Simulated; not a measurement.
# AlGeHS (triplet): geometry optimisation

Aim: relax a generated start of AlGeHS (triplet) and see which bonds hold.

The runs use an electronic-structure code, Gaussian basis; UKS PBE0/def2-TZVP.

### Step 1. The starting structure

4 atoms, charge 0, spin multiplicity 3.

Atoms are counted from 1 here; the program's logs count them from 0.

Bond lengths: Ge1–Al2 2.329 Å, Al2–S3 2.245 Å, S3–H4 1.337 Å. Angles: Ge1–Al2–S3 175.7°, Al2–S3–H4 90.0°.

Coordinates:

```xyz
4

Ge   -2.89975   -0.09842   -0.00118
Al   -0.57415   -0.21985   -0.00124
S     1.65273   -0.50389   -0.00219
H     1.82117    0.82217    0.00461
```

The start was built by rule and, where that kept it together, relaxed with GFN2-xTB. Sticks and bond lists go by distance. No spin-orbit coupling is included. 

### Step 2. The run

in.yaml

```yaml
crystal:
  periodic: [false, false, false]
  atoms:
    - {symbol: Ge, position_ang: [-2.899751, -0.098423, -0.001183]}
    - {symbol: Al, position_ang: [-0.574149, -0.219847, -0.001237]}
    - {symbol: S, position_ang: [1.652731, -0.503894, -0.002186]}
    - {symbol: H, position_ang: [1.821169, 0.822165, 0.004607]}
basis:
  gaussian: {orbitals: def2-TZVP}
magnetization: {spin_polarized: true, initial_magnetization: 2}
hamiltonian: {xc: pbe0}
relax: {f_tol: 0.004, max_steps: 80}
```

Run with:

```sh
> dft run in.yaml --threads 1 --pin off --events-out ev --progress --plain --max-ram 2176MiB
```

Log, shortened:

```text
Functional definition: PBE0
  name "PBE0"
  cite "Adamo & Barone, J. Chem. Phys. 110, 6158 (1999) doi:10.1063/1.478522"
  cite "Perdew, Burke & Ernzerhof, Phys. Rev. Lett. 77, 3865 (1996) doi:10.1103/PhysRevLett.77.3865"
  parent pbe
[...]
995 factors; their error is unknown
[...]
mean field -73953.05214154 eV, -2717.7245390224 hartree, gradient 4.3e-5 eV, S^2 2.005312; 0 other end points of the search recorded, 0 dependent functions left out
[...]
reference -73953.05216757 eV, -2717.7245399791 hartree; 32, 30 occupied and 96, 98 virtual orbitals, 995 factors
relax step   1: F+E_penalty+E_count = -73953.05214154 eV  Δ(F+E_penalty+E_count) = +0.000e0 eV  max|allowed force component| = 1.235e0 eV/Å  Δτ_max = 0.0000 Å  (31 SCF iters, accepted)
[...]
relax step   5: F+E_penalty+E_count = -73953.09227088 eV  Δ(F+E_penalty+E_count) = -2.869e-4 eV  max|allowed force component| = 6.100e-3 eV/Å  Δτ_max = 0.0254 Å  (36 SCF iters, accepted)
[...]
relax step   6: F+E_penalty+E_count = -73953.09227472 eV  Δ(F+E_penalty+E_count) = -3.845e-6 eV  max|allowed force component| = 1.966e-4 eV/Å  Δτ_max = 0.0007 Å  (26 SCF iters, accepted)
995 factors; their error is unknown
[...]
mean field -73953.09227472 eV, -2717.7260138898 hartree, gradient 2.4e-5 eV, S^2 2.005103; 1 other end points of the search recorded, 0 dependent functions left out
[...]
reference -73953.09230092 eV, -2717.7260148523 hartree; 32, 30 occupied and 96, 98 virtual orbitals, 995 factors
Total energy: -73953.09230092 eV, -2717.7260148523 hartree
Atom 0 at    -2.931056    -0.071011    -0.001044 Å, force     0.000159     0.000058     0.000000 eV/Å
Atom 1 at    -0.537057    -0.270566    -0.001501 Å, force    -0.000197    -0.000095    -0.000000 eV/Å
Atom 2 at     1.652861    -0.497686    -0.002147 Å, force     0.000080    -0.000126    -0.000001 eV/Å
Atom 3 at     1.815253     0.839264     0.004693 Å, force    -0.000042     0.000163     0.000001 eV/Å
Dipole moment:     0.220427     0.133136     0.000729 e Å
```

It took 35 s on 1 thread of Intel Xeon Platinum 8488C, shared host; peak memory 0.39 GiB.

Along the way:

| step | energy from step 1 (eV) | largest force component (eV/Å) |
| --- | --- | --- |
| 1 | 0.0000 | 1.2346 |
| 2 | -0.0368 | 0.2481 |
| 3 | -0.0392 | 0.0634 |
| 4 | -0.0398 | 0.0203 |
| 5 | -0.0401 | 0.0061 |
| 6 | -0.0401 | 0.0002 |

Close pairs (by a distance rule), those that changed most:

| bond | before (Å) | after (Å) | change (Å) |
| --- | --- | --- | --- |
| Ge1–Al2 | 2.329 | 2.402 | +0.074 |
| Al2–S3 | 2.245 | 2.202 | -0.043 |
| S3–H4 | 1.337 | 1.347 | +0.010 |

Mulliken charges at the end point, from the report:

```csv
atom,value (e)
Ge1,-0.17
Al2,0.29
S3,-0.29
H4,0.18
```

At the end: Bond lengths: Ge1–Al2 2.402 Å, Al2–S3 2.202 Å, S3–H4 1.347 Å. Angles: Ge1–Al2–S3 178.8°, Al2–S3–H4 91.0°.

### Step 3. Outcome

```
                  quantity           value
                     steps               6
             energy gained        0.040 eV
shift from the start (rms)         0.039 Å
              total energy  -73953.0923 eV
             dipole moment          1.24 D
                      ⟨S²⟩           2.005
```

The bonds of the start are those of the end. Ge1–Al2 went from 2.329 to 2.402 Å. No vibrations were run, so this is a stationary point, not a proven minimum, and this spin need not be the ground state's.
